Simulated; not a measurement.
# H7NSiSn: a spread of methods and bases, part 2 of 2

Gaussian basis; the settings change from run to run. The steps go on from the part before.

**7. SVWN5/x2c-TZVPPall**

Options: multiplicity 3, atoms shaken by 0.15 Å, the search for lower states set to off.

File in.yaml:

```yaml
crystal:
  periodic: [false, false, false]
  atoms:
    - {symbol: N, position_ang: [-1.675209, 0.637777, -0.635307]}
    - {symbol: Si, position_ang: [0.118365, 0.821754, -0.484663]}
    - {symbol: Sn, position_ang: [1.105825, -1.018902, 1.027646]}
    - {symbol: H, position_ang: [-1.625139, -0.477119, -1.444998]}
    - {symbol: H, position_ang: [-2.075763, 1.429341, -1.393143]}
    - {symbol: H, position_ang: [0.177127, 2.128980, 0.488281]}
    - {symbol: H, position_ang: [0.805868, 1.036597, -1.387469]}
    - {symbol: H, position_ang: [0.715575, -2.638258, 0.356052]}
    - {symbol: H, position_ang: [0.479704, -1.112414, 2.480759]}
    - {symbol: H, position_ang: [2.523905, -0.845110, 1.371253]}
basis:
  gaussian: {orbitals: x2c-TZVPPall}
magnetization: {spin_polarized: true, initial_magnetization: 2}
hamiltonian: {xc: {name: SVWN5}}
scf: {lower_state_search: off}
output: {forces: true}
```

Launch:

```
dft run in.yaml --threads 2 --pin off --events-out ev --progress --plain --max-ram 4352MiB
```

Output (excerpt; [...] marks lines left out):

```text
Functional definition: SVWN5
  name "SVWN5"
  cite "Dirac, Proc. Camb. Phil. Soc. 26, 376 (1930) doi:10.1017/S0305004100016108"
  cite "Slater, Phys. Rev. 81, 385 (1951) doi:10.1103/PhysRev.81.385"
  cite "Vosko, Wilk & Nusair, Can. J. Phys. 58, 1200 (1980) doi:10.1139/p80-159"
[...]
1438 factors; their error is unknown
[...]
mean field -177358.03704979 eV, -6517.7876439845 hartree, gradient 2.3e-6 eV, S^2 2.002605; 0 other end points of the search recorded, 0 dependent functions left out
[...]
reference -177358.03709329 eV, -6517.7876455832 hartree; 40, 38 occupied and 191, 193 virtual orbitals, 1438 factors
Total energy: -177358.03709329 eV, -6517.7876455832 hartree
Relativity: scalar
Atom 0 at    -1.675209     0.637777    -0.635307 Å, force     0.721847     0.118841    -4.300570 eV/Å
Atom 1 at     0.118365     0.821754    -0.484663 Å, force    -8.799120    -1.048499    11.184413 eV/Å
Atom 2 at     1.105825    -1.018902     1.027646 Å, force    -4.201786    -1.198106    -2.776376 eV/Å
Atom 3 at    -1.625139    -0.477119    -1.444998 Å, force     0.113755     2.000136     1.543656 eV/Å
Atom 4 at    -2.075763     1.429341    -1.393143 Å, force     0.294783    -1.701717     2.377969 eV/Å
Atom 5 at     0.177127     2.128980     0.488281 Å, force    -0.083992    -1.199763    -0.630873 eV/Å
Atom 6 at     0.805868     1.036597    -1.387469 Å, force     7.583879     1.609796   -10.154620 eV/Å
Atom 7 at     0.715575    -2.638258     0.356052 Å, force     0.232955     0.723267     0.022419 eV/Å
Atom 8 at     0.479704    -1.112414     2.480759 Å, force    -1.224646     0.105830     1.901465 eV/Å
Atom 9 at     2.523905    -0.845110     1.371253 Å, force     5.362326     0.590216     0.832517 eV/Å
Dipole moment:     0.320501    -0.001560     0.020820 e Å
Checks for a lower state left out: stability, starts, cluster_reference, orbital_swaps, neighbouring_geometries, increment
```

It took 5.5 s on 2 threads of Arm Neoverse V1, shared host; peak memory 0.32 GiB.

Largest force 14.269 eV/Å, dipole 1.54 D, ⟨S²⟩ 2.003.

**8. B2PLYP/ANO-RCC-VTZP**

Set apart from the defaults: the search for lower states set to light.

File in.yaml:

```yaml
crystal:
  periodic: [false, false, false]
  atoms:
    - {symbol: N, position_ang: [-1.560807, 0.488763, -0.888390]}
    - {symbol: Si, position_ang: [0.071853, 0.861015, -0.479885]}
    - {symbol: Sn, position_ang: [0.948447, -0.988960, 1.062367]}
    - {symbol: H, position_ang: [-1.794192, -0.429389, -1.230535]}
    - {symbol: H, position_ang: [-2.135304, 1.190661, -1.328302]}
    - {symbol: H, position_ang: [0.068799, 2.170981, 0.224353]}
    - {symbol: H, position_ang: [1.014468, 0.999385, -1.633222]}
    - {symbol: H, position_ang: [0.583172, -2.529548, 0.410167]}
    - {symbol: H, position_ang: [0.241745, -0.911878, 2.615474]}
    - {symbol: H, position_ang: [2.645020, -0.902331, 1.250873]}
basis:
  gaussian: {orbitals: ANO-RCC-VTZP}
hamiltonian: {xc: {name: B2PLYP}}
scf: {lower_state_search: light}
output: {forces: true}
```

Same command.

Output (excerpt; [...] marks lines left out):

```text
Functional definition: B2PLYP
  name "B2PLYP"
  cite "Grimme, J. Chem. Phys. 124, 034108 (2006) doi:10.1063/1.2148954"
  cite "Becke, Phys. Rev. A 38, 3098 (1988) doi:10.1103/PhysRevA.38.3098"
  cite "Lee, Yang & Parr, Phys. Rev. B 37, 785 (1988) doi:10.1103/PhysRevB.37.785"
[...]
1481 factors; integrals over basis functions are off by at most 9.7e-4 eV
[...]
mean field -177544.09366851 eV, -6524.6250986088 hartree, gradient 2.0e-6 eV, S^2 0.000000; 0 other end points of the search recorded, 0 dependent functions left out
24 core orbitals not correlated: weight in the atoms' cores, before any rotation towards them, 1.000 or more for the frozen orbitals, at most 0.000 for the correlated occupied ones
reference -177544.09389039 eV, -6524.6251067626 hartree; 15, 15 occupied and 191, 191 virtual orbitals, 1481 factors
second order -28.76944856 eV of doubles, -0.00000000 eV of singles
[...]
Relativity: scalar
Atom 0 at    -1.560807     0.488763    -0.888390 Å, force    -0.175914    -0.030745    -0.075072 eV/Å
Atom 1 at     0.071853     0.861015    -0.479885 Å, force     0.297914     0.221073     0.009724 eV/Å
Atom 2 at     0.948447    -0.988960     1.062367 Å, force     0.046113    -0.097499     0.070432 eV/Å
Atom 3 at    -1.794192    -0.429389    -1.230535 Å, force    -0.027432     0.040791     0.003151 eV/Å
Atom 4 at    -2.135304     1.190661    -1.328302 Å, force    -0.008313    -0.045576    -0.000130 eV/Å
Atom 5 at     0.068799     2.170981     0.224353 Å, force    -0.008807    -0.126176    -0.078124 eV/Å
Atom 6 at     1.014468     0.999385    -1.633222 Å, force    -0.102774    -0.012495     0.107641 eV/Å
Atom 7 at     0.583172    -2.529548     0.410167 Å, force     0.019339     0.063772     0.031943 eV/Å
Atom 8 at     0.241745    -0.911878     2.615474 Å, force     0.031867    -0.006394    -0.065101 eV/Å
Atom 9 at     2.645020    -0.902331     1.250873 Å, force    -0.071995    -0.006751    -0.004465 eV/Å
Dipole moment:    -0.218627     0.067943    -0.268261 e Å
```

Wall time 72 s (2 threads of Arm Neoverse V1, shared host); peak memory 0.98 GiB.

Largest force 0.371 eV/Å, dipole 1.69 D.

**9. CAM-B3LYP/def2-TZVPD**

This run has relativity set to scalar.

Edit in.yaml of step 8 so:

```diff
@@ -14,5 +14,3 @@
 basis:
-  gaussian: {orbitals: ANO-RCC-VTZP}
-hamiltonian: {xc: {name: B2PLYP}}
-scf: {lower_state_search: light}
-output: {forces: true}
+  gaussian: {orbitals: def2-TZVPD}
+hamiltonian: {xc: {name: CAM-B3LYP}, pseudopotentials: {relativity: scalar}}
```

Launched as before.

Output (excerpt; [...] marks lines left out):

```text
Functional definition: CAM-B3LYP
  name "CAM-B3LYP"
  cite "Yanai, Tew & Handy, Chem. Phys. Lett. 393, 51 (2004) doi:10.1016/j.cplett.2004.06.011"
  cite "Iikura, Tsuneda, Yanai & Hirao, J. Chem. Phys. 115, 3540 (2001) doi:10.1063/1.1383587"
  cite "Becke, Phys. Rev. A 38, 3098 (1988) doi:10.1103/PhysRevA.38.3098"
  cite "Lee, Yang & Parr, Phys. Rev. B 37, 785 (1988) doi:10.1103/PhysRevB.37.785"
  cite "Vosko, Wilk & Nusair, Can. J. Phys. 58, 1200 (1980) doi:10.1139/p80-159"
[...]
  # Exact exchange under (alpha + beta erf(omega r))/r, Becke's under what is left of 1/r.
[...]
1284 factors; their error is unknown
551 factors; integrals over basis functions are off by at most 8.8e-6 eV
[...]
mean field -15328.90355914 eV, -563.3268154943 hartree, gradient 5.8e-5 eV, S^2 0.000000; 0 other end points of the search recorded, 0 dependent functions left out
reference -15328.90372443 eV, -563.3268215687 hartree; 25, 25 occupied and 174, 174 virtual orbitals, 1284 factors
Total energy: -15328.90372443 eV, -563.3268215687 hartree
Relativity: scalar
```

Wall time 6.5 s (2 threads of Arm Neoverse V1, shared host); peak memory 0.46 GiB.

**10. r2SCAN50/def2-mTZVPP**

Set apart from the defaults: charge +1, multiplicity 2, D3(BJ) with three-body dispersion, the search for lower states set to light.

Edit in.yaml of step 9 so:

```diff
@@ -14,3 +14,7 @@
 basis:
-  gaussian: {orbitals: def2-TZVPD}
-hamiltonian: {xc: {name: CAM-B3LYP}, pseudopotentials: {relativity: scalar}}
+  gaussian: {orbitals: def2-mTZVPP}
+total_charge: 1
+magnetization: {spin_polarized: true, initial_magnetization: 1}
+hamiltonian: {xc: {name: r2SCAN50}, dispersion: d3bjatm}
+scf: {lower_state_search: light}
+output: {forces: true}
```

The command is unchanged.

Output (excerpt; [...] marks lines left out):

```text
Functional definition: r2SCAN50
  name "r2SCAN50"
  cite "Bursch, Neugebauer, Ehlert & Grimme, J. Chem. Phys. 156, 134105 (2022) doi:10.1063/5.0086040"
  cite "Furness, Kaplan, Ning, Perdew & Sun, J. Phys. Chem. Lett. 11, 8208 (2020) doi:10.1021/acs.jpclett.0c02405"
  cite "Furness, Kaplan, Ning, Perdew & Sun, J. Phys. Chem. Lett. 11, 9248 (2020) doi:10.1021/acs.jpclett.0c03077"
  parent r2scan
[...]
1231 factors; integrals over basis functions are off by at most 1.1e-3 eV
[...]
mean field -15303.14715017 eV, -562.3802849229 hartree, gradient 3.1e-5 eV, S^2 0.773927; 2 other end points of the search recorded, 0 dependent functions left out
[...]
reference -15303.14716210 eV, -562.3802853615 hartree; 25, 24 occupied and 97, 98 virtual orbitals, 1231 factors
Total energy: -15303.22502828 eV, -562.3831468909 hartree
Atom 0 at    -1.560807     0.488763    -0.888390 Å, force     0.760101    -0.236024    -1.413734 eV/Å
Atom 1 at     0.071853     0.861015    -0.479885 Å, force     0.241033     1.632999     0.712987 eV/Å
Atom 2 at     0.948447    -0.988960     1.062367 Å, force     0.722181    -1.676419     1.274099 eV/Å
Atom 3 at    -1.794192    -0.429389    -1.230535 Å, force    -0.142043    -0.079920     0.010352 eV/Å
Atom 4 at    -2.135304     1.190661    -1.328302 Å, force    -0.624682     0.169116     0.775039 eV/Å
Atom 5 at     0.068799     2.170981     0.224353 Å, force    -0.159828    -0.325211    -0.295440 eV/Å
Atom 6 at     1.014468     0.999385    -1.633222 Å, force    -0.232393    -0.642741    -0.114076 eV/Å
Atom 7 at     0.583172    -2.529548     0.410167 Å, force    -0.102298     0.493171    -0.172515 eV/Å
Atom 8 at     0.241745    -0.911878     2.615474 Å, force    -0.068766     0.320825    -0.461507 eV/Å
Atom 9 at     2.645020    -0.902331     1.250873 Å, force    -0.393305     0.344203    -0.315206 eV/Å
Dipole moment:    -0.871049     0.628648    -0.994311 e Å
```

Wall time 17 s (2 threads of Arm Neoverse V1, shared host); peak memory 0.42 GiB.

Largest force 2.226 eV/Å, ⟨S²⟩ 0.774.

**11. The runs in one table**

```
               level  charge  multiplicity               geometry  functions  energy (eV)   time
  CAM-B3LYP/def2-SVP       0             1                relaxed         93   -15308.149  6.5 s
     BLYP/def2-mTZVP       0             3                relaxed         98   -15306.138    9 s
   r2SCAN/def2-mTZVP      -1             2                 shaken         98   -15318.483   11 s
 PBEsol/x2c-TZVPPall       0             1                relaxed        231  -177458.963  4.4 s
    wB97X/def2-TZVPP       0             1  relaxed, point charge        221   -15315.154  9.5 s
  SVWN5/x2c-TZVPPall       0             3                 shaken        231  -177358.037  5.5 s
 B2PLYP/ANO-RCC-VTZP       0             1                relaxed        230  -177551.862   72 s
CAM-B3LYP/def2-TZVPD       0             1                relaxed        199   -15328.904  6.5 s
r2SCAN50/def2-mTZVPP       1             2                relaxed        122   -15303.225   17 s
```

**12. Outcome**

This closing draws on all 2 parts.

```
                                         quantity                       value
                                             runs                           9
                                         quickest  PBEsol/x2c-TZVPPall, 4.4 s
                                          slowest   B2PLYP/ANO-RCC-VTZP, 72 s
spread of total energies, same state and geometry                 162243.7 eV
```

In words: Run time spans a factor of 16, from PBEsol/x2c-TZVPPall to B2PLYP/ANO-RCC-VTZP. The jobs differ in tasks and options as well as level. The totals spread over 162244 eV; they can't be compared across methods or bases. Some of these runs are scalar-relativistic and others not, which shifts the totals of all-electron atoms past neon by eV; core potentials, where a basis has them, take the core out of the total altogether. At the PBE0-D4/def2-TZVP geometry and in the same state, runs without warnings or point charges leave forces up to 0.37 eV/Å (B2PLYP/ANO-RCC-VTZP).
